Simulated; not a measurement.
# Na4TmSb: a trial structure relaxed, part 3 of 3

The task: take a trial cell of Na4TmSb to zero force and stress.

DFT PBE, scalar-relativistic, plane waves, PAW; 4f electrons in the core of a trivalent norm-conserving potential. Earlier steps stand in the parts before.

## 4. Final relaxation

The end of the coarse run is made exact in the group found at a tolerance of 0.06 Å and reduced to its primitive cell.

input.yaml reads:

```yaml
crystal:
  lattice:
    - [5.0871731846, 0.0, 0.0]
    - [0.0, 5.0871731846, 0.0]
    - [0.0, 0.0, 9.2500485228]
  atoms:
    - { symbol: Na, position: [0.5, 0.0, 0.1878162994] }
    - { symbol: Na, position: [0.5, 0.0, 0.8121837006] }
    - { symbol: Na, position: [0.0, 0.5, 0.8121837006] }
    - { symbol: Na, position: [0.0, 0.5, 0.1878162994] }
    - { symbol: Tm, position: [0.0, 0.0, 0.5] }
    - { symbol: Sb, position: [0.5, 0.5, 0.0] }
basis:
  ecutwfc: 690
kpoints:
  mp_grid: { grid: [8, 8, 4] }
hamiltonian:
  xc: pbe
  pseudopotentials:
    kind: paw
    paw: { Tm: "pseudopotentials/pbe/nc/lanthanide_3plus/Tm.nc.paw" }
scf:
  occupations: { method: gaussian, width: 0.1 }
output:
  forces: true
  stress: true
  eigenvalues: true
  write_density: true
  write_potential: true
  elf: true
  volumetric_format: npy
relax:
  adjacent_minimum: "off"
  f_tol: 0.01
  max_steps: 80
  cell: { stress_tol: 0.05 }
```

Command:

```sh
$ dft run input.yaml --threads 1 --pin off --max-ram 2560MiB --backend cpu --events-out ev --progress --plain --runs-dir out
```

Log:

```text
Warning: RAYON_NUM_THREADS=1 ignored (pool sized by the plan → 1); use --threads N
Tm: read from a norm-conserving record beside PAW files; such a site has no one-centre terms, and under a hybrid no exact exchange with its core (scaled_semilocal), whatever hamiltonian.pseudopotentials.frozen_core_exchange says
Engine: dft, aarch64-unknown-linux-gnu
Pseudopotentials: kind: paw
Pseudopotential: Na, paw, valence charge 9, recommended cutoff 420 eV (normal), Na.paw
Pseudopotential: Tm, nc, valence charge 11, recommended cutoff 680.284656 eV (normal), <dir>
Pseudopotential: Sb, paw, valence charge 15, recommended cutoff 420 eV (normal), Sb.paw
Functional definition: PBE
  parameter kappa = 0.804
  parameter beta = 0.06672455060314922
  exchange = pbe_x(kappa = kappa, mu = beta*pi^2/3)
  correlation = pbe_c(beta = beta)
Crystal: 6 atoms, lattice volume = 239.385 Å³
Basis set: ecut = 690 eV, 9859 PW (Γ), exchange–correlation on 90×90×160 points (8 copies of the dense FFT grid, shifted against one another)
Bands: 38, of which v1, the nominal top of the filled ones, is band 31 counted from 1 (30 counted from 0)
Symmetry: 16 space group operations
Space group: P4/mmm (ITA 123), of the structure as read, at distance tolerance 6.2e-5 Å
k-points: 45 of 256
Non-local potential: Na, projectors of the file, l = 0: 3, l = 1: 2, l = 2: 1
Non-local potential: Tm, projectors of the file, l = 0: 2, l = 1: 2, l = 2: 2, l = 3: 1
Non-local potential: Sb, projectors of the file, l = 0: 2, l = 1: 2, l = 2: 2, l = 3: 2
PAW form: soft (Blöchl's): semilocal exchange-correlation on the pseudo side does not see the compensation charge
PAW one-centre angular grid: Na, 110 points (default); XC on 64 Gauss nodes
PAW one-centre angular grid: Sb, 590 points (default); XC on 64 Gauss nodes
Initial density: superposition of atomic densities (chi_scale 0.1, normalization cell, long waves kept (reshape's long-wave potential 0.16 eV rms))
Initial wavefunctions: pseudopotential atomic-orbital guess
Functional: x = pbe(κ = 0.804, μ = 0.2195149727645171), c = pbe(β = 0.06672455060314922)
SCF iter   1: F=—  HF=-13677.474757 eV  |F-HF|=—  |Δ(HF+E_count)|=         —  Δρ=2.83e-2  dr2=2.97e0  ethr=3.10e-3  ⟨swp⟩=6.8  Hψ=6267  notcnv=0
preconditioner: auto → LDOS  [metal: Δε(μ)=0.016 eV  Ē_g=3.559 eV  σ=0.100 eV  W_gap=0.09  n_scr=38 (ndim 8)  ℏωp=8.3 eV  f_vac=0.035  D(μ)=6.25/eV (n_scr^D=38)  β→1.0]
SCF iter   2: F=—  HF=-13676.763692 eV  |F-HF|=—  |Δ(HF+E_count)|=   7.11e-1  Δρ=2.10e-2  dr2=1.12e0  ethr=3.10e-3  ⟨swp⟩=3.1  Hψ=4138  notcnv=0  defer=31
SCF iter   3: F=—  HF=-13676.356154 eV  |F-HF|=—  |Δ(HF+E_count)|=   4.08e-1  Δρ=5.64e-3  dr2=1.97e-1  ethr=1.81e-3  ⟨swp⟩=3.0  Hψ=3661  notcnv=0  defer=21
SCF iter   4: F=—  HF=-13676.335850 eV  |F-HF|=—  |Δ(HF+E_count)|=   2.03e-2  Δρ=3.27e-3  dr2=5.89e-2  ethr=3.18e-4  ⟨swp⟩=2.3  Hψ=2415  notcnv=0  defer=21
SCF iter   5: F=—  HF=-13676.329979 eV  |F-HF|=—  |Δ(HF+E_count)|=   5.87e-3  Δρ=1.71e-3  dr2=8.60e-3  ethr=9.50e-5  ⟨swp⟩=3.0  Hψ=3240  notcnv=0  defer=21
SCF iter   6: F=—  HF=-13676.329670 eV  |F-HF|=—  |Δ(HF+E_count)|=   3.09e-4  Δρ=7.79e-4  dr2=1.57e-3  ethr=1.39e-5  ⟨swp⟩=2.1  Hψ=3049  notcnv=0  defer=21
SCF iter   7: F=—  HF=-13676.329707 eV  |F-HF|=—  |Δ(HF+E_count)|=   3.61e-5  Δρ=1.97e-4  dr2=1.36e-4  ethr=2.53e-6  ⟨swp⟩=2.0  Hψ=2881  notcnv=0  defer=21
SCF iter   8: F=—  HF=-13676.329778 eV  |F-HF|=—  |Δ(HF+E_count)|=   7.10e-5  Δρ=5.07e-5  dr2=1.76e-5  ethr=2.20e-7  ⟨swp⟩=2.0  Hψ=2834  notcnv=0  defer=21
SCF iter   9: F=—  HF=-13676.329788 eV  |F-HF|=—  |Δ(HF+E_count)|=   1.01e-5  Δρ=1.26e-5  dr2=8.99e-7  ethr=2.84e-8  ⟨swp⟩=2.0  Hψ=1999  notcnv=0  defer=20
SCF iter  10: F=-13676.329788 eV  HF=-13676.329788 eV  |F-HF|=2.35e-8  |Δ(HF+E_count)|=   4.59e-7  Δρ=3.77e-6  dr2=5.21e-8  ethr=1.61e-10  ⟨swp⟩=11.7  Hψ=12499  notcnv=0
SCF 1 converged in 10 iterations: F = -13676.329788 eV  dr2 = 5.21e-8
relax step   1: F+E_penalty+E_count = -13676.32978817 eV  Δ(F+E_penalty+E_count) = +0.000e0 eV  max|allowed force component| = 1.403e-2 eV/Å  Δτ_max = 0.0000 Å  P = -0.068 GPa  Ω = 239.385 Å³  (10 SCF iters, dr2 threshold 1.00e-7 eV, accepted)
Crystal: 6 atoms, lattice volume = 238.913 Å³
Basis set: ecut = 690 eV, 9843 PW (Γ), exchange–correlation on 90×90×160 points (8 copies of the dense FFT grid, shifted against one another)
Initial density: handed on by an earlier stage of this run
Initial wavefunctions: those handed on with the density
iter 1 solved again at ethr=4.63e-7 eV; its pass at ethr=3.10e-3 eV (dr2=2.87e-4 eV) is discarded
SCF iter   1: F=—  HF=-13676.330461 eV  |F-HF|=—  |Δ(HF+E_count)|=         —  Δρ=1.58e-4  dr2=2.51e-4  ethr=4.63e-7  ⟨swp⟩=2.2  Hψ=7535  notcnv=0
preconditioner: auto → LDOS  [metal: Δε(μ)=0.007 eV  Ē_g=3.509 eV  σ=0.100 eV  W_gap=0.04  n_scr=38 (ndim 8)  ℏωp=8.3 eV  f_vac=0.036  D(μ)=8.57/eV (n_scr^D=58)  β→1.0]
SCF iter   2: F=—  HF=-13676.330433 eV  |F-HF|=—  |Δ(HF+E_count)|=   2.85e-5  Δρ=5.09e-5  dr2=1.13e-5  ethr=4.04e-7  ⟨swp⟩=1.9  Hψ=1803  notcnv=0
SCF iter   3: F=—  HF=-13676.330434 eV  |F-HF|=—  |Δ(HF+E_count)|=   1.36e-6  Δρ=3.88e-5  dr2=5.92e-6  ethr=1.82e-8  ⟨swp⟩=2.0  Hψ=3079  notcnv=0
SCF iter   4: F=—  HF=-13676.330433 eV  |F-HF|=—  |Δ(HF+E_count)|=   1.26e-6  Δρ=1.91e-5  dr2=2.21e-6  ethr=9.54e-9  ⟨swp⟩=2.0  Hψ=2743  notcnv=0
SCF iter   5: F=—  HF=-13676.330433 eV  |F-HF|=—  |Δ(HF+E_count)|=   1.78e-7  Δρ=1.08e-5  dr2=5.27e-7  ethr=3.56e-9  ⟨swp⟩=2.0  Hψ=1882  notcnv=0
SCF iter   6: F=—  HF=-13676.330433 eV  |F-HF|=—  |Δ(HF+E_count)|=   4.94e-8  Δρ=4.83e-6  dr2=7.53e-8  ethr=8.49e-10  ⟨swp⟩=2.1  Hψ=2876  notcnv=0
SCF iter   7: F=-13676.330433 eV  HF=-13676.330433 eV  |F-HF|=1.21e-8  |Δ(HF+E_count)|=   2.44e-8  Δρ=2.66e-6  dr2=2.03e-8  ethr=4.32e-11  ⟨swp⟩=8.7  Hψ=9816  notcnv=0
SCF 2 converged in 7 iterations: F = -13676.330433 eV  dr2 = 2.03e-8
relax step   2: F+E_penalty+E_count = -13676.33043263 eV  Δ(F+E_penalty+E_count) = -6.445e-4 eV  max|allowed force component| = 6.904e-3 eV/Å  Δτ_max = 0.0032 Å  P = -0.033 GPa  Ω = 238.913 Å³  energy of the carried Pulay correction = +1.208e-4 eV  (7 SCF iters, dr2 threshold 2.68e-8 eV, accepted)
Crystal: 6 atoms, lattice volume = 238.019 Å³
Basis set: ecut = 690 eV, 9827 PW (Γ), exchange–correlation on 90×90×160 points (8 copies of the dense FFT grid, shifted against one another)
iter 1 solved again at ethr=1.32e-6 eV; its pass at ethr=3.10e-3 eV (dr2=8.19e-4 eV) is discarded
SCF iter   1: F=—  HF=-13676.331289 eV  |F-HF|=—  |Δ(HF+E_count)|=         —  Δρ=2.85e-4  dr2=7.36e-4  ethr=1.32e-6  ⟨swp⟩=2.5  Hψ=8343  notcnv=0
preconditioner: auto → LDOS  [metal: Δε(μ)=0.012 eV  Ē_g=3.518 eV  σ=0.100 eV  W_gap=0.07  n_scr=38 (ndim 8)  ℏωp=8.3 eV  f_vac=0.035  D(μ)=8.52/eV (n_scr^D=58)  β→1.0]
SCF iter   2: F=—  HF=-13676.331221 eV  |F-HF|=—  |Δ(HF+E_count)|=   6.76e-5  Δρ=1.03e-4  dr2=6.14e-5  ethr=1.19e-6  ⟨swp⟩=1.8  Hψ=1773  notcnv=0
SCF iter   3: F=—  HF=-13676.331251 eV  |F-HF|=—  |Δ(HF+E_count)|=   2.97e-5  Δρ=8.31e-5  dr2=2.94e-5  ethr=9.91e-8  ⟨swp⟩=2.0  Hψ=2750  notcnv=0
SCF iter   4: F=—  HF=-13676.331245 eV  |F-HF|=—  |Δ(HF+E_count)|=   5.29e-6  Δρ=4.67e-5  dr2=1.17e-5  ethr=4.74e-8  ⟨swp⟩=2.0  Hψ=2501  notcnv=0
SCF iter   5: F=—  HF=-13676.331243 eV  |F-HF|=—  |Δ(HF+E_count)|=   2.49e-6  Δρ=2.40e-5  dr2=2.24e-6  ethr=1.88e-8  ⟨swp⟩=2.0  Hψ=1948  notcnv=0
SCF iter   6: F=—  HF=-13676.331211 eV  |F-HF|=—  |Δ(HF+E_count)|=   3.23e-5  Δρ=1.10e-5  dr2=3.91e-7  ethr=3.62e-9  ⟨swp⟩=2.0  Hψ=2908  notcnv=0
SCF iter   7: F=—  HF=-13676.331211 eV  |F-HF|=—  |Δ(HF+E_count)|=   1.37e-7  Δρ=5.78e-6  dr2=1.04e-7  ethr=6.30e-10  ⟨swp⟩=2.0  Hψ=2858  notcnv=0
SCF iter   8: F=-13676.331211 eV  HF=-13676.331211 eV  |F-HF|=3.17e-9  |Δ(HF+E_count)|=   4.99e-9  Δρ=1.09e-6  dr2=3.54e-9  ethr=1.70e-11  ⟨swp⟩=6.5  Hψ=10803  notcnv=0
SCF 3 converged in 8 iterations: F = -13676.331211 eV  dr2 = 3.54e-9
relax step   3: F+E_penalty+E_count = -13676.33121082 eV  Δ(F+E_penalty+E_count) = -7.782e-4 eV  max|allowed force component| = 3.837e-4 eV/Å  Δτ_max = 0.0042 Å  P = +0.022 GPa  Ω = 238.019 Å³  energy of the carried Pulay correction = +3.502e-4 eV  (8 SCF iters, dr2 threshold 1.05e-8 eV, accepted)
Initial wavefunctions: pseudopotential atomic-orbital guess (no wavefunctions were taken with the density)
iter 1 solved again at ethr=3.93e-7 eV; its pass at ethr=3.10e-3 eV (dr2=2.43e-4 eV) is discarded
SCF iter   1: F=—  HF=-13676.330914 eV  |F-HF|=—  |Δ(HF+E_count)|=         —  Δρ=1.76e-5  dr2=4.83e-8  ethr=3.93e-7  ⟨swp⟩=3.3  Hψ=10339  notcnv=0
eigensolver tolerance schedule: the retry pair's looser diagonalisation over-reported the residual by 5034.40 of it (diagonalisation noise at 1.76 of the residual, at the tolerance the schedule requests for it); recorded, not acted on — ethr = c·dr2/N_el stays at c = 1.0e-1
preconditioner: auto → LDOS  [metal: Δε(μ)=0.012 eV  Ē_g=3.510 eV  σ=0.100 eV  W_gap=0.07  n_scr=38 (ndim 8)  ℏωp=8.3 eV  f_vac=0.035  D(μ)=8.52/eV (n_scr^D=58)  β→1.0]
SCF iter   2: F=—  HF=-13676.330908 eV  |F-HF|=—  |Δ(HF+E_count)|=   5.93e-6  Δρ=1.84e-6  dr2=9.46e-9  ethr=7.80e-11  ⟨swp⟩=3.7  Hψ=3862  notcnv=0
SCF iter   3: F=—  HF=-13676.330908 eV  |F-HF|=—  |Δ(HF+E_count)|=  9.24e-10  Δρ=8.89e-7  dr2=1.72e-9  ethr=1.53e-11  ⟨swp⟩=2.0  Hψ=3083  notcnv=0
SCF iter   4: F=—  HF=-13676.330908 eV  |F-HF|=—  |Δ(HF+E_count)|=  8.19e-11  Δρ=5.00e-7  dr2=8.66e-10  ethr=2.78e-12  ⟨swp⟩=2.0  Hψ=3046  notcnv=0
SCF iter   5: F=—  HF=-13676.330908 eV  |F-HF|=—  |Δ(HF+E_count)|=  2.18e-11  Δρ=3.13e-7  dr2=4.95e-10  ethr=1.40e-12  ⟨swp⟩=2.2  Hψ=3069  notcnv=0
SCF iter   6: F=—  HF=-13676.330908 eV  |F-HF|=—  |Δ(HF+E_count)|=  3.09e-11  Δρ=1.67e-7  dr2=1.33e-10  ethr=1.00e-12  ⟨swp⟩=2.0  Hψ=1890  notcnv=0
SCF iter   7: F=-13676.330908 eV  HF=-13676.330908 eV  |F-HF|=3.64e-12  |Δ(HF+E_count)|=  5.46e-12  Δρ=4.87e-8  dr2=7.66e-12  ethr=1.00e-12  ⟨swp⟩=7.8  Hψ=8186  notcnv=0
SCF 4 converged in 7 iterations: F = -13676.330908 eV  dr2 = 7.66e-12
relax step   4: F+E_penalty+E_count = -13676.33090780 eV  Δ(F+E_penalty+E_count) = +3.030e-4 eV  max|allowed force component| = 3.845e-4 eV/Å  Δτ_max = 0.0000 Å  P = +0.020 GPa  Ω = 238.019 Å³  stress off target by 3.74e-2 GPa  SCF on the basis re-selected at this cell (its energy is not comparable with the rows above)  (7 SCF iters)
basis re-selected at this cell: Δ(F+E_penalty+E_count) = +3.030e-4 eV, ΔP = -0.002 GPa vs the last step (what re-selecting the basis moved, of the pressure what is left beyond the Pulay correction that the steps carried, after the strain that the cell walked since its last selection, with what the two solves' SCF thresholds leave and, on support functions, any second-order correction that the steps lacked; it is no measure of the basis error at this ecutwfc). This SCF's stress stands 3.74e-2 GPa from its target on what of the cell is left free (relax.cell.stress_tol is 5.00e-2 GPa) and its largest allowed force component is 3.85e-4 eV/Å (relax.f_tol is 1.00e-2 eV/Å): within both
SCF converged after 7 iterations
Free energy (F): -13676.330908 eV
Harris-Foulkes:  -13676.330908 eV  (|F-HF|=3.64e-12)
Internal energy: -13676.288293 eV  (E = F + TS)
E sigma→0 (E₀):  -13676.309601 eV
Entropy (-TS):   -0.042614 eV (-7.102 meV/atom)
Fermi energy:    3.091002 eV
--- Per-component energies (eV) ---
  E_band       = -1397.417276
  E_kinetic    = 993.483479
  E_local      = -9507.406317  (includes V_loc(G=0)·N_el)
  E_nonlocal   = 806.280981
  E_hartree    = 3732.702790
  E_xc         = -605.537075
  E_vxc        = -499.639317  (∫ρ·V_xc dr)
  E_paw        = -5628.875009  (= ΣΔE_a)
  E_vpaw       = -655.541836  (= ΣTr[D̂ρ^β])
  E_aug_tail   = 0.000008  (compensation charges beyond the density's cutoff)
  E_ewald      = -3466.937152
  E_smearing   = -0.042614  (= −TS)
  E_closure    = 0.000000  (closes the sum)
  Σ components = -13676.330908   (vs F -13676.330908, Δ=0.00e0)
--- Forces (eV/Å), atoms counted from 1 ---
  atom   1  Na     0.00000000    -0.00000000    -0.00038452
  atom   2  Na    -0.00000000     0.00000000     0.00038452
  atom   3  Na     0.00000000    -0.00000000     0.00038452
  atom   4  Na    -0.00000000     0.00000000    -0.00038452
  atom   5  Tm    -0.00000000    -0.00000000     0.00000000
  atom   6  Sb     0.00000000     0.00000000     0.00000000
  max |Σ_I F_I| component: 1.39e-17 eV/Å
--- Stress (GPa, compression-positive) ---
        0.011383       0.000000      -0.000000
        0.000000       0.011383      -0.000000
       -0.000000      -0.000000       0.037369
  P = ⅓ Tr σ = 0.0200 GPa (0.200 kbar)
--- Band table (eV; the first three rows and the last of 45) ---
  k-point 0: bands = ["-52.0662", "-49.3361", "-49.3352", "-49.3337", "-49.3329", "-24.7395", "-24.7324", "-24.7324", "-24.7143", "-24.7048", "-24.7048", "-24.6372", "-24.6226", "-21.2928", "-21.2928", "-21.2904", "-21.2904", "-21.2688", "-21.2595", "-21.2475", "-21.2417", "-21.2321", "-21.2321", "-21.2278", "-21.2278", "-5.2591", "-0.0870", "0.7953", "2.5056", "2.5056", "3.0361", "3.0756", "3.7941", "3.8135", "3.8135", "4.4609", "4.9756", "6.2869"]
  k-point 1: bands = ["-52.0662", "-49.3361", "-49.3352", "-49.3337", "-49.3329", "-24.7395", "-24.7323", "-24.7323", "-24.7143", "-24.7048", "-24.7048", "-24.6372", "-24.6226", "-21.2928", "-21.2928", "-21.2904", "-21.2904", "-21.2687", "-21.2595", "-21.2476", "-21.2417", "-21.2321", "-21.2321", "-21.2278", "-21.2278", "-5.2580", "-0.2418", "1.1807", "2.4977", "2.4977", "2.8025", "3.0783", "3.4857", "3.8506", "3.8506", "4.4611", "5.1276", "6.1175"]
  k-point 2: bands = ["-52.0662", "-49.3361", "-49.3352", "-49.3337", "-49.3329", "-24.7394", "-24.7323", "-24.7323", "-24.7143", "-24.7048", "-24.7048", "-24.6372", "-24.6226", "-21.2929", "-21.2929", "-21.2903", "-21.2903", "-21.2686", "-21.2595", "-21.2477", "-21.2417", "-21.2321", "-21.2321", "-21.2278", "-21.2278", "-5.2570", "-0.3491", "1.7943", "2.1844", "2.4900", "2.4900", "3.0810", "3.3970", "3.8893", "3.8893", "4.4613", "5.1282", "5.9755"]
  k-point 44: bands = ["-52.0661", "-49.3349", "-49.3349", "-49.3340", "-49.3340", "-24.7391", "-24.7351", "-24.7351", "-24.7140", "-24.7040", "-24.7040", "-24.6366", "-24.6230", "-21.3062", "-21.3042", "-21.2736", "-21.2720", "-21.2646", "-21.2646", "-21.2550", "-21.2506", "-21.2439", "-21.2439", "-21.2168", "-21.2162", "-4.9292", "1.2095", "1.2095", "1.7549", "1.8475", "3.2899", "3.2899", "3.2948", "3.2948", "3.3415", "3.4101", "4.3441", "4.6765"]
--- Relaxed structure (3 steps of the walk, 3 accepted, 1 SCFs on fresh bases) ---
  F+E_penalty+E_count = -13676.33090780 eV   max|allowed force component| = 3.845e-4 eV/Å   (the final SCF, on the basis selected at the relaxed cell)
  cell:  # Å, volume = 238.0193 Å³
    - [5.060093969245304, 1.7936499093523302e-34, 2.761357936047574e-33]
    - [-1.3621877318448968e-34, 5.060093969245304, -1.2426110712214082e-33]
    - [5.164456806693819e-33, -2.2594498529285458e-33, 9.295975207652603]
  atoms:
    - { symbol: Na, position: [0.5, -1.1337846656164514e-35, 0.18700852061648265] }
    - { symbol: Na, position: [0.5, -3.2633280375569203e-35, 0.8129914793835173] }
    - { symbol: Na, position: [7.182279381752918e-35, 0.5, 0.8129914793835173] }
    - { symbol: Na, position: [-2.618056677864772e-34, 0.5, 0.18700852061648265] }
    - { symbol: Tm, position: [7.566780268353271e-35, -3.8548678630959347e-35, 0.5] }
    - { symbol: Sb, position: [0.5, 0.5, 1.5628057442986838e-20] }
```

Run time: 3.6 min. Hardware: 1 thread of Arm Neoverse V1, shared host; peak memory 0.92 GiB.

The steps of the relaxation:

| step | energy from step 1 (eV/cell) | largest force component (eV/Å) | pressure (GPa) | volume (Å³) |
| --- | --- | --- | --- | --- |
| 1 | 0.0000 | 0.0140 | -0.07 | 239.39 |
| 2 | -0.0006 | 0.0069 | -0.03 | 238.91 |
| 3 | -0.0014 | 0.0004 | 0.02 | 238.02 |
| 4 | -0.0011 | 0.0004 | 0.02 | 238.02 |

Step 1 is the start. Step 4 repeats the geometry before it on a plane-wave basis chosen anew for that cell, so its energy need not be comparable with the rows above.

|  | before | after | change |
| --- | --- | --- | --- |
| a (Å) | 5.087 | 5.060 | -0.5 % |
| b (Å) | 5.087 | 5.060 | -0.5 % |
| c (Å) | 9.250 | 9.296 | +0.5 % |
| volume (Å³/atom) | 39.90 | 39.67 | -0.6 % |
| shortest distance (Å) | 3.080 | 3.070 | -0.3 % |
| space group (0.01 Å) | P4/mmm | P4/mmm | same |

Forces and stress were held to the start's 16 operations: a distortion of lower symmetry was not tested.

Density in a lattice plane of the grid's cell (edges 5.06 and 9.30 Å, at 0.500 of the third edge), which holds Na and Sb.

Values in e/Å³, 12 rows by 6 columns:
```
 0.14  0.09  0.38  1.32  0.38  0.09
17.25  0.27  0.09  0.13  0.09  0.27
 2.96  0.10  0.03  0.03  0.03  0.10
 0.03  0.02  0.02  0.01  0.02  0.02
 0.03  0.02  0.01  0.01  0.01  0.02
 0.03  0.02  0.01  0.01  0.01  0.02
 0.03  0.02  0.01  0.01  0.01  0.02
 0.03  0.02  0.02  0.01  0.02  0.02
 2.96  0.10  0.03  0.03  0.03  0.10
17.25  0.27  0.09  0.13  0.09  0.27
 0.14  0.09  0.38  1.32  0.38  0.09
 0.05  0.12  1.03 23.14  1.03  0.12
```
Columns run along the first of these edges and rows up along the second, over one cell in 6 and 12 even steps from the bottom left corner. Atoms in the plane (fractional): Na at (0.00, 0.81), Na at (1.00, 0.19), Sb at (0.50, 0.00).

ELF in the same plane.

Ten even steps from ' ' (0.00) to '@' (0.71):
```
    ++@@##==..  ..==##@@++  
==::  ==@@##++==++##@@==  ::
**%%--  **%%%%%%%%%%**  --%%
--##++  ::**********::  ++##
%%##::  ..--======--..  ::##
      ..::::::::::::::..    
::::------::::::::::------::
****++==--::::..::::--==++**
**++++--::::......::::--++++
**++==--::::......::::--==++
**++++--::::......::::--++++
****++==--::::..::::--==++**
::::------::::::::::------::
      ..::::::::::::::..    
%%##::  ..--======--..  ::##
--##++  ::**********::  ++##
**%%--  **%%%%%%%%%%**  --%%
==::  ==@@##++==++##@@==  ::
    ++@@##==..  ..==##@@++  
..--%%@@**--      --**@@%%--
```
Columns run along the first of these edges and rows up along the second, over one cell in 14 and 20 even steps from the bottom left corner. Atoms in the plane (fractional): Na at (0.00, 0.81), Na at (1.00, 0.19), Sb at (0.50, 0.00).

Both are smooth fields of the valence electrons: close to the nuclei they are not physical.

Maxima of ELF outside the ion cores: 0.73 beside Sb, off the lines to its neighbours, 1.5 Å from Sb; 0.54 between the atoms, 2.0 Å from Tm.

## 5. Changed: mp_grid.grid [10, 10, 5], ecutwfc left out

input.yaml reads:

```yaml
crystal:
  lattice:
    - [5.0600939692, 0.0, 0.0]
    - [0.0, 5.0600939692, 0.0]
    - [0.0, 0.0, 9.2959752077]
  atoms:
    - { symbol: Na, position: [0.5, 0.0, 0.1870085206] }
    - { symbol: Na, position: [0.5, 0.0, 0.8129914794] }
    - { symbol: Na, position: [0.0, 0.5, 0.8129914794] }
    - { symbol: Na, position: [0.0, 0.5, 0.1870085206] }
    - { symbol: Tm, position: [0.0, 0.0, 0.5] }
    - { symbol: Sb, position: [0.5, 0.5, 0.0] }
kpoints:
  mp_grid: { grid: [10, 10, 5] }
hamiltonian:
  xc: pbe
  pseudopotentials:
    kind: paw
    paw: { Tm: "pseudopotentials/pbe/nc/lanthanide_3plus/Tm.nc.paw" }
scf:
  occupations: { method: gaussian, width: 0.1 }
output:
  forces: true
  eigenvalues: true
  stress: true
```

Command:

```sh
$ dft run input.yaml --threads 1 --pin off --max-ram 2560MiB --backend cpu --events-out ev --progress --plain --runs-dir out
```

Log, cut to the lines that bear on the results:

```text
Warning: RAYON_NUM_THREADS=1 ignored (pool sized by the plan → 1); use --threads N
Tm: read from a norm-conserving record beside PAW files; such a site has no one-centre terms, and under a hybrid no exact exchange with its core (scaled_semilocal), whatever hamiltonian.pseudopotentials.frozen_core_exchange says
[...]
[... 2 set-up lines as earlier in the session ...]
[...]
  atom   3  Na     0.00000000     0.00000000     0.00059809
  atom   4  Na     0.00000000     0.00000000    -0.00059809
  atom   5  Tm     0.00000000    -0.00000000     0.00000000
  atom   6  Sb    -0.00000000    -0.00000000     0.00000000
[...]
--- Stress (GPa, compression-positive) ---
        0.008999       0.000000       0.000000
        0.000000       0.008999       0.000000
        0.000000       0.000000       0.038753
  P = ⅓ Tr σ = 0.0189 GPa (0.189 kbar)
--- Band table (eV; the first three rows and the last of 63) ---
[...]
```

Wall time 69 s (1 thread of Arm Neoverse V1, shared host); peak memory 1 GiB.

| run | ending | energy change | pressure (GPa) | gap (eV) | force (eV/Å) | cycles | time |
| --- | --- | --- | --- | --- | --- | --- | --- |
| step 4 | converged | 0 | 0.0 | 0.00 | 0.00 | - | 3.6 min |
| variant | converged | -0.1 meV/atom | 0.0 | 0.00 | 0.00 | 10 | 69 s |

Changing the k-point mesh and cutoff hardly moves the energy: -0.1 meV/atom.

## 6. What came out

What follows sums up all 3 parts. Changes of volume or cell count from the first structure of part 1.

```
                              quantity                                                                      value
symmetry at the end (tolerance 0.05 Å)                                               space group P4/mmm (No. 123)
                     conventional cell  a = 5.060 Å, b = 5.060 Å, c = 9.296 Å, α = 90.00°, β = 90.00°, γ = 90.00°
                                volume                                                              39.67 Å³/atom
              energy over the elements                                                              +0.28 eV/atom
                       gap on the mesh                                                               none (metal)
```

What this shows: The space group P4/mmm (No. 123) is kept, and the volume per atom grows by 86.1 % from the first guess. The formation energy is positive, so the separate elements lie lower. No finished test with a distortion of lower symmetry is shown, so the end may be a saddle point. Spin-orbit coupling is left out for Sb, Tm. The lanthanide's 4f electrons sit in the core of its potential, so it is trivalent by construction and shows no f bands or moments.

